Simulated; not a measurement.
Cs2LiBiF6, space group Fm-3m, a conversion between chain and input file

Program: the DFT code, driven from Python.

Input file `cs2libif6.yaml`:
```yaml
crystal:
  lattice:
    - [0.0, 4.542131, 4.542131]
    - [4.542131, 0.0, 4.542131]
    - [4.542131, 4.542131, 0.0]
  atoms:
    - { symbol: Cs, position: [0.75, 0.75, 0.75] }
    - { symbol: Cs, position: [0.25, 0.25, 0.25] }
    - { symbol: Li, position: [0.5, 0.5, 0.5] }
    - { symbol: Bi, position: [0.0, 0.0, 0.0] }
    - { symbol: F, position: [0.746947, 0.253053, 0.253053] }
    - { symbol: F, position: [0.253053, 0.253053, 0.746947] }
    - { symbol: F, position: [0.253053, 0.746947, 0.746947] }
    - { symbol: F, position: [0.253053, 0.746947, 0.253053] }
    - { symbol: F, position: [0.746947, 0.253053, 0.746947] }
    - { symbol: F, position: [0.746947, 0.746947, 0.253053] }
kpoints:
  mp_grid: { grid: [4, 4, 4] }
hamiltonian:
  xc: pbesol
scf:
  occupations: { method: fixed }
  n_extra_bands: 8
output:
  stress: true
  eigenvalues: true
relax:
  f_tol: 0.01
```

Notebook, run cell by cell (the value of a cell's last expression is shown):

In [1]:
```python
import dft as az
```

In [2]:
```python
base = az.Calculation.from_yaml('cs2libif6.yaml')
print(base.to_python())
```
```text
(
    az.Lattice.of(((0.0, 4.542131, 4.542131), (4.542131, 0.0, 4.542131), (4.542131, 4.542131, 0.0)))
    .atom("Cs", (0.75, 0.75, 0.75))
    .atom("Cs", (0.25, 0.25, 0.25))
    .atom("Li", (0.5, 0.5, 0.5))
    .atom("Bi", (0.0, 0.0, 0.0))
    .atom("F", (0.746947, 0.253053, 0.253053))
    .atom("F", (0.253053, 0.253053, 0.746947))
    .atom("F", (0.253053, 0.746947, 0.746947))
    .atom("F", (0.253053, 0.746947, 0.253053))
    .atom("F", (0.746947, 0.253053, 0.746947))
    .atom("F", (0.746947, 0.746947, 0.253053))
    .calculation()
    .kpoints(4, 4, 4)
    .functional("pbesol")
    .scf(extra_bands=8)
    .occupations(method="fixed")
    .relax(force_tolerance=0.01)
    .stress()
    .band_table(publish=True)
)
```

The input is only written out: it wasn't run, and its settings aren't tested. The structure comes from a database and needn't be a stable phase.

The run behind this (10 atoms in its input) took 0.5 s of wall time on one thread of Arm Neoverse V1. The host was shared, and the program was a development build.
